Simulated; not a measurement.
# C2H9GaOSe: one molecule under many settings

Aim: run C2H9GaOSe under a spread of inputs, and see what each costs and gives.

Method: the settings change from run to run; program: unnamed code, Gaussian basis.

### Step 1. The geometry

The geometry comes from an earlier relaxation with PBE0-D4 in a triple-zeta def2 set; it is a stationary point, not always the lowest conformer.

14 atoms, charge 0, spin multiplicity 1.

Atoms are counted from 1 here; the program's logs count them from 0.

Bond lengths: C1–Ga2 1.966 Å, C1–H6 1.093 Å, C1–H7 1.092 Å, C1–H8 1.091 Å, Ga2–C3 1.976 Å, Ga2–O4 1.823 Å, Ga2–Se5 2.870 Å, C3–H9 1.092 Å, C3–H10 1.094 Å, C3–H11 1.092 Å, O4–H12 0.958 Å, Se5–H13 1.470 Å, Se5–H14 1.466 Å. Angles: Ga2–C1–H6 110.2°, Ga2–C1–H7 111.9°, Ga2–C1–H8 110.3°, H6–C1–H7 107.6°, H6–C1–H8 107.8°, H7–C1–H8 108.8°, C1–Ga2–C3 127.9°, C1–Ga2–O4 112.8°, C1–Ga2–Se5 96.7°, C3–Ga2–O4 116.6°, C3–Ga2–Se5 100.6°, O4–Ga2–Se5 87.5°, Ga2–C3–H9 111.4°, Ga2–C3–H10 110.1°, Ga2–C3–H11 111.6°, H9–C3–H10 107.5°, H9–C3–H11 108.3°, H10–C3–H11 107.7° and more.

### Step 2. r2SCANh/cc-pVTZ

This run has coordinates scaled by 0.92, a grid of angular degree 47, D4 dispersion.

in.yaml

```yaml
crystal:
  periodic: [false, false, false]
  atoms:
    - {symbol: C, position_ang: [-1.270468, 1.340116, 0.693698]}
    - {symbol: Ga, position_ang: [-0.375510, -0.182729, 0.305227]}
    - {symbol: C, position_ang: [1.256018, -0.705369, 0.913548]}
    - {symbol: O, position_ang: [-1.372215, -1.386529, -0.303140]}
    - {symbol: Se, position_ang: [0.211324, 0.434428, -2.193964]}
    - {symbol: H, position_ang: [-1.600050, 1.316419, 1.643667]}
    - {symbol: H, position_ang: [-0.687992, 2.152950, 0.594442]}
    - {symbol: H, position_ang: [-2.069350, 1.438403, 0.093357]}
    - {symbol: H, position_ang: [1.913471, 0.054480, 0.897560]}
    - {symbol: H, position_ang: [1.184874, -1.023906, 1.865381]}
    - {symbol: H, position_ang: [1.631305, -1.459726, 0.365786]}
    - {symbol: H, position_ang: [-1.003119, -2.187127, -0.284236]}
    - {symbol: H, position_ang: [1.449388, 0.976980, -2.150380]}
    - {symbol: H, position_ang: [0.720456, -0.795252, -2.414542]}
basis:
  gaussian: {orbitals: cc-pVTZ, final_grid: {core_spheres: 20, valence_spheres: 16, degree: 47}}
hamiltonian: {xc: {name: r2SCANh}, dispersion: d4}
output: {forces: true}
```

Run with:

```console
$ dft run in.yaml --threads 4 --pin off --events-out ev --progress --plain --max-ram 11315MiB
```

Log, shortened:

```text
Functional definition: r2SCANh
  name "r2SCANh"
  cite "Bursch, Neugebauer, Ehlert & Grimme, J. Chem. Phys. 156, 134105 (2022) doi:10.1063/5.0086040"
  cite "Furness, Kaplan, Ning, Perdew & Sun, J. Phys. Chem. Lett. 11, 8208 (2020) doi:10.1021/acs.jpclett.0c02405"
  cite "Furness, Kaplan, Ning, Perdew & Sun, J. Phys. Chem. Lett. 11, 9248 (2020) doi:10.1021/acs.jpclett.0c03077"
  parent r2scan
[...]
1791 factors; their error is unknown
[...]
mean field -121994.84374360 eV, -4483.2278165023 hartree, gradient 2.9e-5 eV, S^2 0.000000; 0 other end points of the search recorded, 0 dependent functions left out
[...]
reference -121994.84375689 eV, -4483.2278169906 hartree; 47, 47 occupied and 255, 255 virtual orbitals, 1791 factors
Total energy: -121994.93969486 eV, -4483.2313426459 hartree
Atom 0 at    -1.270468     1.340116     0.693698 Å, force     0.341930    -0.376611    -0.048669 eV/Å
Atom 1 at    -0.375510    -0.182729     0.305227 Å, force     1.159167     1.464636     0.330545 eV/Å
Atom 2 at     1.256018    -0.705369     0.913548 Å, force    -0.560644     0.170979    -0.240444 eV/Å
Atom 3 at    -1.372215    -1.386529    -0.303140 Å, force    -4.638642     1.161153    -1.575663 eV/Å
Atom 4 at     0.211324     0.434428    -2.193964 Å, force    -3.947653     1.892710    -0.360024 eV/Å
Atom 5 at    -1.600050     1.316419     1.643667 Å, force    -1.237749     0.006830     3.444264 eV/Å
Atom 6 at    -0.687992     2.152950     0.594442 Å, force     2.048961     3.016963    -0.318710 eV/Å
Atom 7 at    -2.069350     1.438403     0.093357 Å, force    -2.938062     0.397493    -2.169457 eV/Å
Atom 8 at     1.913471     0.054480     0.897560 Å, force     2.439412     2.719109    -0.016967 eV/Å
Atom 9 at     1.184874    -1.023906     1.865381 Å, force    -0.177322    -1.163983     3.449976 eV/Å
Atom 10 at     1.631305    -1.459726     0.365786 Å, force     1.433063    -2.761934    -1.945959 eV/Å
Atom 11 at    -1.003119    -2.187127    -0.284236 Å, force     1.851633    -4.871430    -0.034453 eV/Å
Atom 12 at     1.449388     0.976980    -2.150380 Å, force     3.023508     1.416152     0.058637 eV/Å
Atom 13 at     0.720456    -0.795252    -2.414542 Å, force     1.202398    -3.072066    -0.573077 eV/Å
Dipole moment:     0.556496     0.011801    -0.260582 e Å
```

It took 14 s on 4 threads of Arm Neoverse V2, shared host; peak memory 1.3 GiB.

Largest force 5.212 eV/Å, dipole 2.95 D.

### Step 3. PBE-QIDH/def2-TZVPP

Options: finite nuclei.

in.yaml

```yaml
crystal:
  periodic: [false, false, false]
  atoms:
    - {symbol: C, position_ang: [-1.380943, 1.456648, 0.754019]}
    - {symbol: Ga, position_ang: [-0.408163, -0.198619, 0.331768]}
    - {symbol: C, position_ang: [1.365237, -0.766706, 0.992987]}
    - {symbol: O, position_ang: [-1.491538, -1.507097, -0.329500]}
    - {symbol: Se, position_ang: [0.229700, 0.472205, -2.384744]}
    - {symbol: H, position_ang: [-1.739185, 1.430890, 1.786594]}
    - {symbol: H, position_ang: [-0.747817, 2.340163, 0.646133]}
    - {symbol: H, position_ang: [-2.249293, 1.563482, 0.101475]}
    - {symbol: H, position_ang: [2.079860, 0.059217, 0.975609]}
    - {symbol: H, position_ang: [1.287906, -1.112941, 2.027588]}
    - {symbol: H, position_ang: [1.773157, -1.586659, 0.397594]}
    - {symbol: H, position_ang: [-1.090347, -2.377312, -0.308952]}
    - {symbol: H, position_ang: [1.575422, 1.061934, -2.337369]}
    - {symbol: H, position_ang: [0.783104, -0.864404, -2.624503]}
basis:
  gaussian: {orbitals: def2-TZVPP, nuclear_model: gaussian}
hamiltonian: {xc: {name: PBE-QIDH}}
```

Launched as before.

Log, shortened:

```text
Functional definition: PBE-QIDH
  name "PBE-QIDH"
  cite "Brémond, Sancho-García, Pérez-Jiménez & Adamo, J. Chem. Phys. 141, 031101 (2014) doi:10.1063/1.4890314"
  cite "Perdew, Burke & Ernzerhof, Phys. Rev. Lett. 77, 3865 (1996) doi:10.1103/PhysRevLett.77.3865"
[...]
1889 factors; integrals over basis functions are off by at most 9.7e-4 eV
[...]
mean field -121948.76853218 eV, -4481.5345837136 hartree, gradient 5.1e-6 eV, S^2 0.000000; 0 other end points of the search recorded, 0 dependent functions left out
21 core orbitals not correlated: weight in the atoms' cores, before any rotation towards them, 1.000 or more for the frozen orbitals, at most 0.000 for the correlated occupied ones
reference -121948.76854731 eV, -4481.5345842696 hartree; 26, 26 occupied and 268, 268 virtual orbitals, 1889 factors
second order -34.74189008 eV of doubles, -0.00000000 eV of singles
Total energy: -121960.34917734 eV, -4481.9601645734 hartree
```

It took 11 s on 4 threads of Arm Neoverse V2, shared host; peak memory 1.1 GiB.

### Step 4. wB97X/def2-SVPD

in.yaml, as its differences from that of step 3:

```diff
@@ -18,3 +18,4 @@
 basis:
-  gaussian: {orbitals: def2-TZVPP, nuclear_model: gaussian}
-hamiltonian: {xc: {name: PBE-QIDH}}
+  gaussian: {orbitals: def2-SVPD}
+hamiltonian: {xc: {name: wB97X}}
+output: {forces: true}
```

The command is unchanged.

Log, shortened:

```text
Functional definition: wB97X
  name "wB97X"
  cite "Chai & Head-Gordon, J. Chem. Phys. 128, 084106 (2008) doi:10.1063/1.2834918"
  cite "Becke, J. Chem. Phys. 107, 8554 (1997) doi:10.1063/1.475007"
[...]
  # The coefficients of nought are those of the uniform gas.
[...]
      + exact_x_lr(omega)
[...]
      + integral(e_c_pw_opposite_spin*poly(b97_u_opposite, 1, cos1, cos2, cos3, cos4))
2088 factors; integrals over basis functions are off by at most 1.3e-3 eV
708 factors; integrals over basis functions are off by at most 1.1e-5 eV
[...]
mean field -121980.51206692 eV, -4482.7011370987 hartree, gradient 3.2e-5 eV, S^2 0.000000; 0 other end points of the search recorded, 0 dependent functions left out
[...]
reference -121980.51200491 eV, -4482.7011348197 hartree; 47, 47 occupied and 167, 167 virtual orbitals, 2088 factors
Total energy: -121980.51200491 eV, -4482.7011348197 hartree
[...]
Atom 4 at     0.229700     0.472205    -2.384744 Å, force     0.110880    -0.007851    -0.092540 eV/Å
Atom 5 at    -1.739185     1.430890     1.786594 Å, force    -0.092186     0.011346     0.234134 eV/Å
Atom 6 at    -0.747817     2.340163     0.646133 Å, force     0.146219     0.229904    -0.023809 eV/Å
Atom 7 at    -2.249293     1.563482     0.101475 Å, force    -0.218386     0.031726    -0.161615 eV/Å
Atom 8 at     2.079860     0.059217     0.975609 Å, force     0.182011     0.197055    -0.001243 eV/Å
Atom 9 at     1.287906    -1.112941     2.027588 Å, force    -0.000822    -0.080913     0.232432 eV/Å
Atom 10 at     1.773157    -1.586659     0.397594 Å, force     0.113609    -0.206829    -0.138379 eV/Å
Atom 11 at    -1.090347    -2.377312    -0.308952 Å, force    -0.089096    -0.090030    -0.050142 eV/Å
Atom 12 at     1.575422     1.061934    -2.337369 Å, force    -0.045652     0.011931    -0.002959 eV/Å
Atom 13 at     0.783104    -0.864404    -2.624503 Å, force    -0.037596     0.009555    -0.008334 eV/Å
Dipole moment:     0.614203     0.091778    -0.232773 e Å
```

Run time: 13 s. Hardware: 4 threads of Arm Neoverse V2, shared host; peak memory 1.1 GiB.

Largest force 0.421 eV/Å, dipole 3.19 D.

### Step 5. r2SCANh/def2-SVP

Set apart from the defaults: multiplicity 3, restricted open-shell orbitals, density fitting with def2-universal-jkfit, D3(BJ) dispersion.

in.yaml, as its differences from that of step 4:

```diff
@@ -18,4 +18,5 @@
 basis:
-  gaussian: {orbitals: def2-SVPD}
-hamiltonian: {xc: {name: wB97X}}
+  gaussian: {orbitals: def2-SVP, fitting: {mean_field: def2-universal-jkfit}}
+magnetization: {spin_polarized: false, initial_magnetization: 2}
+hamiltonian: {xc: {name: r2SCANh}, dispersion: d3bj}
 output: {forces: true}
```

The command is unchanged.

Log, shortened:

```text
Warning: the engine holds no damping parameters fitted to this dispersion correction and functional, so the run takes those fitted to r2scanh beside the three-body term, which d3bj leaves out (hamiltonian.dispersion, under Limitations)
Functional definition: r2SCANh
  name "r2SCANh"
  cite "Bursch, Neugebauer, Ehlert & Grimme, J. Chem. Phys. 156, 134105 (2022) doi:10.1063/5.0086040"
  cite "Furness, Kaplan, Ning, Perdew & Sun, J. Phys. Chem. Lett. 11, 8208 (2020) doi:10.1021/acs.jpclett.0c02405"
  cite "Furness, Kaplan, Ning, Perdew & Sun, J. Phys. Chem. Lett. 11, 9248 (2020) doi:10.1021/acs.jpclett.0c03077"
  parent r2scan
[...]
921 factors; integrals over basis functions are off by at most 3.2e-1 eV
[...]
mean field -121970.14366088 eV, -4482.3201052045 hartree, gradient 1.5e-5 eV, S^2 2.000000; 9 other end points of the search recorded, 0 dependent functions left out
[...]
reference -121970.14367430 eV, -4482.3201056976 hartree; 48, 46 occupied and 103, 105 virtual orbitals, 921 factors
[...]
Atom 3 at    -1.491538    -1.507097    -0.329500 Å, force     0.015252     0.336663     0.157880 eV/Å
Atom 4 at     0.229700     0.472205    -2.384744 Å, force    -5.056189     2.459100     0.777584 eV/Å
Atom 5 at    -1.739185     1.430890     1.786594 Å, force    -0.029737    -0.139677     0.271923 eV/Å
Atom 6 at    -0.747817     2.340163     0.646133 Å, force     0.136457     0.146149    -0.055726 eV/Å
Atom 7 at    -2.249293     1.563482     0.101475 Å, force    -0.169326     0.013556    -0.163069 eV/Å
Atom 8 at     2.079860     0.059217     0.975609 Å, force     0.137381     0.187595    -0.023253 eV/Å
Atom 9 at     1.287906    -1.112941     2.027588 Å, force    -0.142607    -0.055882     0.241226 eV/Å
Atom 10 at     1.773157    -1.586659     0.397594 Å, force     0.116351    -0.181291    -0.136001 eV/Å
Atom 11 at    -1.090347    -2.377312    -0.308952 Å, force     0.103114    -0.305036    -0.074223 eV/Å
Atom 12 at     1.575422     1.061934    -2.337369 Å, force     2.915194     0.014026    -0.129665 eV/Å
Atom 13 at     0.783104    -0.864404    -2.624503 Å, force     2.217215    -2.460967    -0.504049 eV/Å
Dipole moment:     0.242758    -0.045760     0.194187 e Å
```

Run time: 30 s. Hardware: 4 threads of Arm Neoverse V2, shared host; peak memory 0.91 GiB.

Largest force 5.676 eV/Å, dipole 1.51 D.

### Step 6. B3LYP/ANO-RCC-VTZP

This run has D3(BJ) dispersion.

in.yaml, as its differences from that of step 5:

```diff
@@ -18,5 +18,3 @@
 basis:
-  gaussian: {orbitals: def2-SVP, fitting: {mean_field: def2-universal-jkfit}}
-magnetization: {spin_polarized: false, initial_magnetization: 2}
-hamiltonian: {xc: {name: r2SCANh}, dispersion: d3bj}
-output: {forces: true}
+  gaussian: {orbitals: ANO-RCC-VTZP}
+hamiltonian: {xc: {name: B3LYP}, dispersion: d3bj}
```

Same command.

Log, shortened:

```text
Functional definition: B3LYP
  name "B3LYP"
  cite "Stephens, Devlin, Chabalowski & Frisch, J. Phys. Chem. 98, 11623 (1994) doi:10.1021/j100096a001"
  cite "Becke, Phys. Rev. A 38, 3098 (1988) doi:10.1103/PhysRevA.38.3098"
  cite "Lee, Yang & Parr, Phys. Rev. B 37, 785 (1988) doi:10.1103/PhysRevB.37.785"
  cite "Vosko, Wilk & Nusair, Can. J. Phys. 58, 1200 (1980) doi:10.1139/p80-159"
[...]
2144 factors; their error is unknown
[...]
mean field -123293.22583840 eV, -4530.9424784111 hartree, gradient 8.6e-5 eV, S^2 0.000000; 0 other end points of the search recorded, 0 dependent functions left out
reference -123293.22621873 eV, -4530.9424923880 hartree; 47, 47 occupied and 255, 255 virtual orbitals, 2144 factors
Total energy: -123293.76401665 eV, -4530.9622560972 hartree
Relativity: scalar
```

Run time: 13 s. Hardware: 4 threads of Arm Neoverse V2, shared host; peak memory 1.2 GiB.

(Part 1 of 2 ends here.)
